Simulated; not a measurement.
# C₆H₁₆F₂HfN₂: one molecule under many settings, part 2 of 2

Gaussian basis; the settings change from run to run. Earlier steps stand in the parts before.

## Step 7: wB97M-V/ANO-RCC-VTZP

This run has atoms shaken by 0.15 Å, a point charge of -1.00 e beside it, high accuracy.

The input, in.yaml:

```yaml
crystal:
  periodic: [false, false, false]
  atoms:
    - {symbol: C, position_ang: [0.959011, 2.840026, 1.238584]}
    - {symbol: C, position_ang: [-0.523885, 2.453374, 1.475164]}
    - {symbol: C, position_ang: [-0.712589, 2.103750, 3.082507]}
    - {symbol: N, position_ang: [-0.778287, 1.067667, 1.024925]}
    - {symbol: Hf, position_ang: [0.421111, 0.370295, -0.097268]}
    - {symbol: F, position_ang: [1.316428, 1.203241, -1.454781]}
    - {symbol: F, position_ang: [2.142722, -0.403104, 1.013410]}
    - {symbol: N, position_ang: [-0.428021, -1.750011, -0.590584]}
    - {symbol: C, position_ang: [-0.124298, -2.444434, -1.487765]}
    - {symbol: C, position_ang: [-1.018209, -2.460470, -2.797216]}
    - {symbol: C, position_ang: [1.454222, -2.249972, -1.620509]}
    - {symbol: H, position_ang: [1.215592, 3.759490, 1.937506]}
    - {symbol: H, position_ang: [1.582020, 2.386577, 1.960641]}
    - {symbol: H, position_ang: [1.375080, 2.957781, 0.293207]}
    - {symbol: H, position_ang: [-1.081108, 3.214261, 1.367242]}
    - {symbol: H, position_ang: [-0.465065, 1.531028, 3.775908]}
    - {symbol: H, position_ang: [-0.866174, 3.767236, 3.636190]}
    - {symbol: H, position_ang: [-1.838622, 2.347040, 3.422380]}
    - {symbol: H, position_ang: [-1.763539, 0.999163, 0.903195]}
    - {symbol: H, position_ang: [-1.608982, -1.482291, -0.458525]}
    - {symbol: H, position_ang: [-0.174926, -3.162310, -1.087800]}
    - {symbol: H, position_ang: [-0.661982, -3.605140, -3.370183]}
    - {symbol: H, position_ang: [-0.628437, -1.929664, -3.490904]}
    - {symbol: H, position_ang: [-2.069222, -2.965467, -2.663703]}
    - {symbol: H, position_ang: [1.544292, -1.402171, -2.418586]}
    - {symbol: H, position_ang: [1.699771, -2.961303, -2.446175]}
    - {symbol: H, position_ang: [1.946778, -2.331561, -1.331409]}
basis:
  gaussian: {orbitals: ANO-RCC-VTZP, point_charges: [{charge: -1.00, position_ang: [6.813, 0.071, 0.278]}]}
hamiltonian: {xc: {name: wB97M-V}}
accuracy: high
output: {forces: true}
```

Command:

```sh
> dft run in.yaml --threads 11 --pin off --events-out ev --progress --plain --max-ram 120832MiB --backend cuda --devices 0, --max-vram 75GiB
```

Output, shortened:

```text
Functional definition: wB97M-V
  name "wB97M-V"
  cite "Mardirossian & Head-Gordon, J. Chem. Phys. 144, 214110 (2016) doi:10.1063/1.4952647"
  cite "Becke, J. Chem. Phys. 107, 8554 (1997) doi:10.1063/1.475007"
  cite "Vydrov & Van Voorhis, J. Chem. Phys. 133, 244103 (2010) doi:10.1063/1.3521275"
  # Of w^i u^j: cxij and so on, Table III.
[...]
  gx(w, u) = 1 - cx + cx01*u + cx10*w
  gss(w, u) = css00 + css04*u^4 + css10*w + css20*w^2 + css43*w^4*u^3
  gos(w, u) = cos00 + cos10*w + (cos20 + cos21*u)*w^2 + (cos60 + cos61*u)*w^6
[...]
      + integral(e_c_pw_mod_opposite_spin*gos(b97_w_opposite, b97_u_opposite)) + vv10(b, c)
12166 factors; integrals over basis functions are off by at most 5.7e-9 eV
1299 factors; integrals over basis functions are off by at most 1.6e-9 eV
[...]
Atom 17 at    -1.838622     2.347040     3.422380 Å, force     1.782628    -1.229504    -1.632606 eV/Å
Atom 18 at    -1.763539     0.999163     0.903195 Å, force    -1.047399    -0.656393     0.335164 eV/Å
Atom 19 at    -1.608982    -1.482291    -0.458525 Å, force     3.803523    -1.520438    -0.496726 eV/Å
Atom 20 at    -0.174926    -3.162310    -1.087800 Å, force    -1.147717   -19.742935     7.182706 eV/Å
Atom 21 at    -0.661982    -3.605140    -3.370183 Å, force    -0.439930     2.805038     1.504218 eV/Å
Atom 22 at    -0.628437    -1.929664    -3.490904 Å, force     1.145928     4.631257    -4.776533 eV/Å
Atom 23 at    -2.069222    -2.965467    -2.663703 Å, force     1.581154     2.475596    -0.115863 eV/Å
Atom 24 at     1.544292    -1.402171    -2.418586 Å, force     0.111312    -0.463722     2.089472 eV/Å
Atom 25 at     1.699771    -2.961303    -2.446175 Å, force    -0.342952    -0.275386     0.240037 eV/Å
Atom 26 at     1.946778    -2.331561    -1.331409 Å, force    84.301697   -13.215547    53.976935 eV/Å
Dipole moment:    -0.676167     0.609246    -0.117938 e Å
```

Run time: 2.1 min. Hardware: 1 × H100 with 11 threads of AMD EPYC 7R13, shared host; peak host memory 5 GiB.

Largest force 104.725 eV/Å, dipole 4.41 D.

## Step 8: PBE0/def2-TZVPD

Options: charge +1, multiplicity 2, restricted open-shell orbitals, D4 dispersion, the search for lower states set to light.

The input, in.yaml:

```yaml
crystal:
  periodic: [false, false, false]
  atoms:
    - {symbol: C, position_ang: [0.923750, 2.844199, 1.534390]}
    - {symbol: C, position_ang: [-0.527827, 2.448626, 1.750262]}
    - {symbol: C, position_ang: [-0.843359, 2.308202, 3.231365]}
    - {symbol: N, position_ang: [-0.797176, 1.213019, 1.028994]}
    - {symbol: Hf, position_ang: [0.476944, 0.092894, -0.084914]}
    - {symbol: F, position_ang: [1.215955, 1.126859, -1.535732]}
    - {symbol: F, position_ang: [1.980510, -0.504092, 0.965282]}
    - {symbol: N, position_ang: [-0.593507, -1.484769, -0.780511]}
    - {symbol: C, position_ang: [-0.149606, -2.580858, -1.629600]}
    - {symbol: C, position_ang: [-0.968669, -2.660599, -2.908552]}
    - {symbol: C, position_ang: [1.328792, -2.405488, -1.935813]}
    - {symbol: H, position_ang: [1.153481, 3.783426, 2.040382]}
    - {symbol: H, position_ang: [1.597702, 2.081359, 1.941980]}
    - {symbol: H, position_ang: [1.146019, 2.984299, 0.471425]}
    - {symbol: H, position_ang: [-1.157639, 3.252711, 1.340914]}
    - {symbol: H, position_ang: [-0.210783, 1.538351, 3.681615]}
    - {symbol: H, position_ang: [-0.674948, 3.250160, 3.760348]}
    - {symbol: H, position_ang: [-1.887328, 2.020943, 3.383829]}
    - {symbol: H, position_ang: [-1.755048, 0.911868, 1.170953]}
    - {symbol: H, position_ang: [-1.583385, -1.563489, -0.574792]}
    - {symbol: H, position_ang: [-0.268066, -3.531066, -1.087523]}
    - {symbol: H, position_ang: [-0.655426, -3.508335, -3.523942]}
    - {symbol: H, position_ang: [-0.848925, -1.743814, -3.492264]}
    - {symbol: H, position_ang: [-2.032002, -2.783937, -2.685525]}
    - {symbol: H, position_ang: [1.501287, -1.477367, -2.493619]}
    - {symbol: H, position_ang: [1.702019, -3.226799, -2.549880]}
    - {symbol: H, position_ang: [1.927267, -2.386322, -1.019093]}
basis:
  gaussian: {orbitals: def2-TZVPD}
total_charge: 1
magnetization: {spin_polarized: false, initial_magnetization: 1}
hamiltonian: {xc: {name: PBE0}, dispersion: d4}
scf: {lower_state_search: light}
output: {forces: true}
```

The command is unchanged.

Output, shortened:

```text
Functional definition: PBE0
  name "PBE0"
  cite "Adamo & Barone, J. Chem. Phys. 110, 6158 (1999) doi:10.1063/1.478522"
  cite "Perdew, Burke & Ernzerhof, Phys. Rev. Lett. 77, 3865 (1996) doi:10.1103/PhysRevLett.77.3865"
  parent pbe
[...]
3051 factors; their error is unknown
[...]
mean field -16191.47108584 eV, -595.0255874314 hartree, gradient 9.6e-6 eV, S^2 0.750000; 2 other end points of the search recorded, 0 dependent functions left out
[...]
reference -16191.47114973 eV, -595.0255897793 hartree; 48, 47 occupied and 515, 516 virtual orbitals, 3051 factors
Total energy: -16192.00559649 eV, -595.0452303353 hartree
Atom 0 at     0.923750     2.844199     1.534390 Å, force     0.033970    -0.091980    -0.156593 eV/Å
Atom 1 at    -0.527827     2.448626     1.750262 Å, force     0.729320    -0.043307    -0.174857 eV/Å
[...]
Atom 17 at    -1.887328     2.020943     3.383829 Å, force     0.009245     0.033317     0.056727 eV/Å
Atom 18 at    -1.755048     0.911868     1.170953 Å, force    -0.281475     0.011130     0.128165 eV/Å
Atom 19 at    -1.583385    -1.563489    -0.574792 Å, force    -0.283461    -0.121719    -0.027550 eV/Å
Atom 20 at    -0.268066    -3.531066    -1.087523 Å, force    -0.227674     0.025047     0.174473 eV/Å
Atom 21 at    -0.655426    -3.508335    -3.523942 Å, force     0.069473     0.041142     0.163009 eV/Å
Atom 22 at    -0.848925    -1.743814    -3.492264 Å, force     0.038315    -0.042500     0.018286 eV/Å
Atom 23 at    -2.032002    -2.783937    -2.685525 Å, force     0.001194    -0.031304    -0.058742 eV/Å
Atom 24 at     1.501287    -1.477367    -2.493619 Å, force     0.009273    -0.033093    -0.056986 eV/Å
Atom 25 at     1.702019    -3.226799    -2.549880 Å, force    -0.029832     0.044100     0.042980 eV/Å
Atom 26 at     1.927267    -2.386322    -1.019093 Å, force     0.052383    -0.051709    -0.005492 eV/Å
Dipole moment:    -1.193025    -0.232561     0.212825 e Å
```

Run time: 4.6 s. Hardware: 1 × H100 with 11 threads of AMD EPYC 7R13, shared host.

Largest force 2.673 eV/Å.

## Step 9: CAM-B3LYP/def2-TZVPD

Set apart from the defaults: D4 dispersion, high accuracy.

Edit in.yaml of step 8 so:

```diff
@@ -32,6 +32,3 @@
   gaussian: {orbitals: def2-TZVPD}
-total_charge: 1
-magnetization: {spin_polarized: false, initial_magnetization: 1}
-hamiltonian: {xc: {name: PBE0}, dispersion: d4}
-scf: {lower_state_search: light}
-output: {forces: true}
+hamiltonian: {xc: {name: CAM-B3LYP}, dispersion: d4}
+accuracy: high
```

Launched as before.

Output, shortened:

```text
Functional definition: CAM-B3LYP
  name "CAM-B3LYP"
  cite "Yanai, Tew & Handy, Chem. Phys. Lett. 393, 51 (2004) doi:10.1016/j.cplett.2004.06.011"
  cite "Iikura, Tsuneda, Yanai & Hirao, J. Chem. Phys. 115, 3540 (2001) doi:10.1063/1.1383587"
  cite "Becke, Phys. Rev. A 38, 3098 (1988) doi:10.1103/PhysRevA.38.3098"
  cite "Lee, Yang & Parr, Phys. Rev. B 37, 785 (1988) doi:10.1103/PhysRevB.37.785"
  cite "Vosko, Wilk & Nusair, Can. J. Phys. 58, 1200 (1980) doi:10.1139/p80-159"
[...]
  # Exact exchange under (alpha + beta erf(omega r))/r, Becke's under what is left of 1/r.
[...]
9489 factors; integrals over basis functions are off by at most 6.8e-6 eV
1408 factors; integrals over basis functions are off by at most 1.2e-7 eV
[...]
mean field -16209.71847485 eV, -595.6961666091 hartree, gradient 3.4e-8 eV, S^2 0.000000; 0 other end points of the search recorded, 0 dependent functions left out
reference -16209.71851051 eV, -595.6961679194 hartree; 48, 48 occupied and 515, 515 virtual orbitals, 9489 factors
Total energy: -16210.29948994 eV, -595.7175185197 hartree
```

It took 9 s on 1 × H100 with 11 threads of AMD EPYC 7R13, shared host; peak host memory 2.5 GiB.

## Step 10: The runs in one table

```tsv
level	charge	multiplicity	geometry	functions	energy (eV)	time
B2PLYP/def2-TZVP	0	1	relaxed	446	-16202.200	7 s
r2SCANh/def2-TZVP	0	1	relaxed	446	-16208.833	3.1 s
SPW92/def2-TZVP	0	1	relaxed	446	-16093.884	1.9 s
RPBE/def2-mTZVP	0	1	shaken	274	-16220.516	1.9 s
r2SCAN50/def2-TZVPP	0	1	shaken	590	-16192.296	1.9 s
wB97M-V/ANO-RCC-VTZP	0	1	shaken, point charge	628	-425208.289	2.1 min
PBE0/def2-TZVPD	1	2	relaxed	563	-16192.006	4.6 s
CAM-B3LYP/def2-TZVPD	0	1	relaxed	563	-16210.299	9 s
```

## Step 11: Outcome

This closing draws on all 2 parts.

```
                                         quantity                          value
                                             runs                              8
                                         quickest         SPW92/def2-TZVP, 1.9 s
                                          slowest  wB97M-V/ANO-RCC-VTZP, 2.1 min
spread of total energies, same state and geometry                       116.4 eV
                  dipole, same state and geometry                 3.06 to 3.09 D
```

What this shows: Run time spans a factor of 66, from SPW92/def2-TZVP to wB97M-V/ANO-RCC-VTZP. The jobs differ in tasks and options as well as level. At the PBE0-D4/def2-TZVP geometry and in the same state, runs without warnings or point charges leave forces up to 0.68 eV/Å (SPW92/def2-TZVP), against 9.8 eV/Å where the atoms were moved. At that geometry and state the dipole changes by 1 % between the lowest and highest value.
